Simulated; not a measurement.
# CH₆B₂O: a spread of methods and bases, part 2 of 2

Gaussian basis; the settings change from run to run. Earlier steps stand in the parts before.

## 6. PBE0-DH/6-31++G**

Options: charge -1, multiplicity 2, the search for lower states set to light.

Contents of in.yaml:

```yaml
crystal:
  periodic: [false, false, false]
  atoms:
    - {symbol: B, position_ang: [-1.348786, 0.618759, -0.011046]}
    - {symbol: C, position_ang: [-0.358055, -0.537147, -0.267143]}
    - {symbol: B, position_ang: [0.962137, -0.213914, 0.535955]}
    - {symbol: O, position_ang: [2.117123, 0.148811, -0.066390]}
    - {symbol: H, position_ang: [-1.577270, 1.438692, -0.854314]}
    - {symbol: H, position_ang: [-1.869894, 0.742002, 1.060042]}
    - {symbol: H, position_ang: [-0.153893, -0.725992, -1.324537]}
    - {symbol: H, position_ang: [-0.738011, -1.443894, 0.223771]}
    - {symbol: H, position_ang: [0.995101, -0.270186, 1.731675]}
    - {symbol: H, position_ang: [2.054550, 0.191669, -1.025014]}
basis:
  gaussian: {orbitals: "6-31++G**"}
total_charge: -1
magnetization: {spin_polarized: true, initial_magnetization: 1}
hamiltonian: {xc: {name: PBE0-DH}}
scf: {lower_state_search: light}
output: {forces: true}
```

Started as:

```
$ dft run in.yaml --threads 2 --pin off --events-out ev --progress --plain --max-ram 4352MiB
```

The program printed, cut to the lines that bear on the results:

```text
Functional definition: PBE0-DH
  name "PBE0-DH"
  cite "Brémond & Adamo, J. Chem. Phys. 135, 024106 (2011) doi:10.1063/1.3604569"
  cite "Perdew, Burke & Ernzerhof, Phys. Rev. Lett. 77, 3865 (1996) doi:10.1103/PhysRevLett.77.3865"
[...]
1005 factors; integrals over basis functions are off by at most 1.3e-3 eV
[...]
mean field -4527.25245922 eV, -166.3734591944 hartree, gradient 3.7e-6 eV, S^2 0.754842; 8 other end points of the search recorded, 0 dependent functions left out
4 core orbitals not correlated: weight in the atoms' cores, before any rotation towards them, 1.000 or more for the frozen orbitals, at most 0.000 for the correlated occupied ones
reference -4527.25249142 eV, -166.3734603776 hartree; 12, 11 occupied and 96, 97 virtual orbitals, 1005 factors
second order -17.61160046 eV of doubles, -0.00000000 eV of singles
[...]
Total energy: -4529.45394147 eV, -166.4543621750 hartree
Atom 0 at    -1.348786     0.618759    -0.011046 Å, force    -0.334267     1.095897     0.207147 eV/Å
Atom 1 at    -0.358055    -0.537147    -0.267143 Å, force     1.118549    -1.449342     0.605694 eV/Å
Atom 2 at     0.962137    -0.213914     0.535955 Å, force    -1.685499     0.247104    -0.180459 eV/Å
Atom 3 at     2.117123     0.148811    -0.066390 Å, force     1.390915     0.385679    -0.560414 eV/Å
Atom 4 at    -1.577270     1.438692    -0.854314 Å, force    -0.026860     0.235332    -0.213542 eV/Å
Atom 5 at    -1.869894     0.742002     1.060042 Å, force    -0.196536    -0.007070     0.243885 eV/Å
Atom 6 at    -0.153893    -0.725992    -1.324537 Å, force    -0.004792    -0.125108    -0.152466 eV/Å
Atom 7 at    -0.738011    -1.443894     0.223771 Å, force    -0.168246    -0.234815    -0.317898 eV/Å
Atom 8 at     0.995101    -0.270186     1.731675 Å, force     0.114670    -0.117715     0.126924 eV/Å
Atom 9 at     2.054550     0.191669    -1.025014 Å, force    -0.207935    -0.029964     0.241128 eV/Å
Dipole moment:     1.028048    -0.750440    -0.352241 e Å
```

It took 14 s on 2 threads of Arm Neoverse V2, shared host.

Largest force 1.928 eV/Å, ⟨S²⟩ 0.755.

## 7. r2SCAN50/6-31++G**

in.yaml: that of step 6 with these lines changed.

```diff
@@ -15,6 +15,3 @@
   gaussian: {orbitals: "6-31++G**"}
-total_charge: -1
-magnetization: {spin_polarized: true, initial_magnetization: 1}
-hamiltonian: {xc: {name: PBE0-DH}}
-scf: {lower_state_search: light}
+hamiltonian: {xc: {name: r2SCAN50}}
 output: {forces: true}
```

The command is unchanged.

The program printed, cut to the lines that bear on the results:

```text
Functional definition: r2SCAN50
  name "r2SCAN50"
  cite "Bursch, Neugebauer, Ehlert & Grimme, J. Chem. Phys. 156, 134105 (2022) doi:10.1063/5.0086040"
  cite "Furness, Kaplan, Ning, Perdew & Sun, J. Phys. Chem. Lett. 11, 8208 (2020) doi:10.1021/acs.jpclett.0c02405"
  cite "Furness, Kaplan, Ning, Perdew & Sun, J. Phys. Chem. Lett. 11, 9248 (2020) doi:10.1021/acs.jpclett.0c03077"
  parent r2scan
[...]
1005 factors; integrals over basis functions are off by at most 1.3e-3 eV
[...]
mean field -4532.07728759 eV, -166.5507683667 hartree, gradient 4.4e-5 eV, S^2 0.000000; 0 other end points of the search recorded, 0 dependent functions left out
[...]
reference -4532.07731081 eV, -166.5507692199 hartree; 15, 15 occupied and 97, 97 virtual orbitals, 1005 factors
Total energy: -4532.07731081 eV, -166.5507692199 hartree
Atom 0 at    -1.348786     0.618759    -0.011046 Å, force    -0.125791     0.134981     0.017092 eV/Å
Atom 1 at    -0.358055    -0.537147    -0.267143 Å, force     0.133403    -0.213069    -0.015986 eV/Å
Atom 2 at     0.962137    -0.213914     0.535955 Å, force     0.177147     0.049873     0.027037 eV/Å
Atom 3 at     2.117123     0.148811    -0.066390 Å, force    -0.337577    -0.060369    -0.476044 eV/Å
Atom 4 at    -1.577270     1.438692    -0.854314 Å, force     0.028605    -0.111900     0.127014 eV/Å
Atom 5 at    -1.869894     0.742002     1.060042 Å, force     0.076532    -0.014278    -0.152135 eV/Å
Atom 6 at    -0.153893    -0.725992    -1.324537 Å, force    -0.071401     0.031472     0.217719 eV/Å
Atom 7 at    -0.738011    -1.443894     0.223771 Å, force     0.066915     0.194744    -0.140480 eV/Å
Atom 8 at     0.995101    -0.270186     1.731675 Å, force    -0.009296     0.014799    -0.190601 eV/Å
Atom 9 at     2.054550     0.191669    -1.025014 Å, force     0.061464    -0.026252     0.586383 eV/Å
Dipole moment:    -0.095674    -0.151803    -0.348290 e Å
```

Run time: 3.2 s. Hardware: 2 threads of Arm Neoverse V2, shared host.

Largest force 0.590 eV/Å, dipole 1.88 D.

## 8. HF/cc-pVTZ-DK

Set apart from the defaults: charge -1, multiplicity 2.

in.yaml: that of step 7 with these lines changed.

```diff
@@ -14,4 +14,6 @@
 basis:
-  gaussian: {orbitals: "6-31++G**"}
-hamiltonian: {xc: {name: r2SCAN50}}
+  gaussian: {orbitals: cc-pVTZ-DK}
+total_charge: -1
+magnetization: {spin_polarized: true, initial_magnetization: 1}
+hamiltonian: {xc: {name: HF}}
 output: {forces: true}
```

Launched as before.

The program printed, cut to the lines that bear on the results:

```text
Functional definition: HF
  name "HF"
  cite "Fock, Z. Phys. 61, 126 (1930) doi:10.1007/BF01340294"
  parent pbe
[...]
1295 factors; their error is unknown
[...]
mean field -4509.53303828 eV, -165.7222824854 hartree, gradient 7.4e-5 eV, S^2 0.762498; 0 other end points of the search recorded, 0 dependent functions left out
[...]
reference -4509.53303828 eV, -165.7222824854 hartree; 16, 15 occupied and 188, 189 virtual orbitals, 1295 factors
Total energy: -4509.53303828 eV, -165.7222824854 hartree
Relativity: scalar
Atom 0 at    -1.348786     0.618759    -0.011046 Å, force    -0.884420     1.622314     0.227587 eV/Å
Atom 1 at    -0.358055    -0.537147    -0.267143 Å, force     1.607829    -2.031281     0.702805 eV/Å
Atom 2 at     0.962137    -0.213914     0.535955 Å, force    -1.418686     0.198865    -0.454699 eV/Å
Atom 3 at     2.117123     0.148811    -0.066390 Å, force     1.173441     0.414151    -1.443917 eV/Å
Atom 4 at    -1.577270     1.438692    -0.854314 Å, force    -0.040302     0.284346    -0.250482 eV/Å
Atom 5 at    -1.869894     0.742002     1.060042 Å, force    -0.207570     0.002687     0.291843 eV/Å
Atom 6 at    -0.153893    -0.725992    -1.324537 Å, force    -0.088149    -0.154887     0.055235 eV/Å
Atom 7 at    -0.738011    -1.443894     0.223771 Å, force    -0.144685    -0.178917    -0.549093 eV/Å
Atom 8 at     0.995101    -0.270186     1.731675 Å, force     0.130938    -0.077030     0.106544 eV/Å
Atom 9 at     2.054550     0.191669    -1.025014 Å, force    -0.128397    -0.080249     1.314177 eV/Å
Dipole moment:     1.198594    -0.600784    -0.358505 e Å
```

It took 3.5 s on 2 threads of Arm Neoverse V2, shared host; peak memory 0.48 GiB.

Largest force 2.684 eV/Å, ⟨S²⟩ 0.762.

## 9. rPW86-PBE/def2-TZVPP

in.yaml: that of step 8 with these lines changed.

```diff
@@ -14,6 +14,3 @@
 basis:
-  gaussian: {orbitals: cc-pVTZ-DK}
-total_charge: -1
-magnetization: {spin_polarized: true, initial_magnetization: 1}
-hamiltonian: {xc: {name: HF}}
-output: {forces: true}
+  gaussian: {orbitals: def2-TZVPP}
+hamiltonian: {xc: {name: rPW86-PBE}}
```

Launched as before.

The program printed:

```text
Functional definition: rPW86-PBE
  name "rPW86-PBE"
  cite "Murray, Lee & Langreth, J. Chem. Theory Comput. 5, 2754 (2009) doi:10.1021/ct900365q"
  cite "Perdew, Burke & Ernzerhof, Phys. Rev. Lett. 77, 3865 (1996) doi:10.1103/PhysRevLett.77.3865"
  parent pbe
  exchange = rpw86_x
  correlation = pbe_c
1023 factors; their error is unknown
mean field evaluation 1: about -4533.6620 eV, gradient 8.2e1 eV
mean field evaluation 2: about -4501.7556 eV, gradient 1.4e2 eV
mean field evaluation 4: about -4546.7437 eV, gradient 1.4e1 eV
mean field evaluation 8: about -4547.1787 eV, gradient 2.1e-1 eV
mean field evaluation 16: about -4547.1578 eV, gradient 2.3e-4 eV
mean field -4547.15781103 eV, -167.1049673811 hartree, gradient 7.6e-5 eV, S^2 0.000000; 0 other end points of the search recorded, 0 dependent functions left out
reference -4547.15793019 eV, -167.1049717600 hartree; 15, 15 occupied and 193, 193 virtual orbitals, 1023 factors
Total energy: -4547.15793019 eV, -167.1049717600 hartree
```

It took 4.4 s on 2 threads of Arm Neoverse V2, shared host.

## 10. wB97/cc-pVDZ

This run has unrestricted orbitals, atoms shaken by 0.08 Å, high accuracy.

Contents of in.yaml:

```yaml
crystal:
  periodic: [false, false, false]
  atoms:
    - {symbol: B, position_ang: [-1.578269, 0.648971, -0.023880]}
    - {symbol: C, position_ang: [-0.386860, -0.537320, -0.376326]}
    - {symbol: B, position_ang: [0.938215, -0.269014, 0.387619]}
    - {symbol: O, position_ang: [2.091969, 0.172528, -0.083008]}
    - {symbol: H, position_ang: [-1.586835, 1.431377, -0.929074]}
    - {symbol: H, position_ang: [-1.814992, 0.758617, 1.108999]}
    - {symbol: H, position_ang: [-0.107465, -0.671726, -1.417464]}
    - {symbol: H, position_ang: [-0.677954, -1.417946, 0.286040]}
    - {symbol: H, position_ang: [0.990426, -0.150469, 1.560139]}
    - {symbol: H, position_ang: [1.973448, 0.153458, -1.005841]}
basis:
  gaussian: {orbitals: cc-pVDZ}
magnetization: {spin_polarized: true, initial_magnetization: 0}
hamiltonian: {xc: {name: wB97}}
accuracy: high
output: {forces: true}
```

Launched as before.

The program printed, cut to the lines that bear on the results:

```text
Functional definition: wB97
  name "wB97"
  cite "Chai & Head-Gordon, J. Chem. Phys. 128, 084106 (2008) doi:10.1063/1.2834918"
  cite "Becke, J. Chem. Phys. 107, 8554 (1997) doi:10.1063/1.475007"
[...]
  # The coefficients of nought are those of the uniform gas.
[...]
      + integral(e_c_pw_opposite_spin*poly(b97_u_opposite, 1, cos1, cos2, cos3, cos4))
2054 factors; integrals over basis functions are off by at most 3.5e-9 eV
536 factors; integrals over basis functions are off by at most 2.5e-9 eV
[...]
mean field -4533.40049065 eV, -166.5993951823 hartree, gradient 6.5e-8 eV, S^2 0.000000; 0 other end points of the search recorded, 0 dependent functions left out
[...]
reference -4533.40048970 eV, -166.5993951474 hartree; 15, 15 occupied and 71, 71 virtual orbitals, 2054 factors
Total energy: -4533.40048970 eV, -166.5993951474 hartree
Atom 0 at    -1.578269     0.648971    -0.023880 Å, force     4.474115    -1.799718    -1.622474 eV/Å
Atom 1 at    -0.386860    -0.537320    -0.376326 Å, force    -1.858359     0.792971     1.948545 eV/Å
Atom 2 at     0.938215    -0.269014     0.387619 Å, force    -1.608435     1.321005     2.142846 eV/Å
Atom 3 at     2.091969     0.172528    -0.083008 Å, force     1.603429    -0.013855    -0.055027 eV/Å
Atom 4 at    -1.586835     1.431377    -0.929074 Å, force    -1.054938     0.390259    -0.047692 eV/Å
Atom 5 at    -1.814992     0.758617     1.108999 Å, force    -1.046531     0.148691     0.940341 eV/Å
Atom 6 at    -0.107465    -0.671726    -1.417464 Å, force    -0.634955    -0.633552    -0.674924 eV/Å
Atom 7 at    -0.677954    -1.417946     0.286040 Å, force     0.006404     0.084342    -1.347201 eV/Å
Atom 8 at     0.990426    -0.150469     1.560139 Å, force    -0.426656    -0.589678     1.200152 eV/Å
Atom 9 at     1.973448     0.153458    -1.005841 Å, force     0.545926     0.299535    -2.484565 eV/Å
Dipole moment:    -0.189068    -0.121777    -0.354546 e Å
```

Wall time 22 s (2 threads of Arm Neoverse V2, shared host); peak memory 0.68 GiB.

Largest force 5.088 eV/Å, dipole 2.02 D, ⟨S²⟩ 0.000.

## 11. The runs in one table

```csv
level,charge,multiplicity,geometry,functions,energy (eV),time
wB97X-V/STO-3G,0,3,shaken,26,-4468.312,6.5 s
PBE-QIDH/def2-TZVP,0,3,shaken,160,-4523.406,18 s
revPBE/cc-pVTZ-DK,0,1,"shaken, point charge",204,-4535.156,3.7 s
wB97X-V/cc-pVTZ,0,1,relaxed,204,-4535.609,3.4 s
PBE0-DH/6-31++G**,-1,2,relaxed,112,-4529.454,14 s
r2SCAN50/6-31++G**,0,1,relaxed,112,-4532.077,3.2 s
HF/cc-pVTZ-DK,-1,2,relaxed,204,-4509.533,3.5 s
rPW86-PBE/def2-TZVPP,0,1,relaxed,208,-4547.158,4.4 s
wB97/cc-pVDZ,0,1,shaken,86,-4533.400,22 s
```

## 12. Results

What follows sums up all 2 parts.

| quantity | value |
| --- | --- |
| runs | 9 |
| quickest | r2SCAN50/6-31++G**, 3.2 s |
| slowest | wB97/cc-pVDZ, 22 s |
| spread of total energies, same state and geometry | 15.1 eV |

wB97/cc-pVDZ took 7 times as long as r2SCAN50/6-31++G**. The jobs differ in tasks and options as well as level. The totals spread over 15 eV; they can't be compared across methods or bases. At the PBE0-D4/def2-TZVP geometry and in the same state, runs without warnings or point charges leave forces up to 0.59 eV/Å (r2SCAN50/6-31++G**), against 5.1 eV/Å where the atoms were moved.
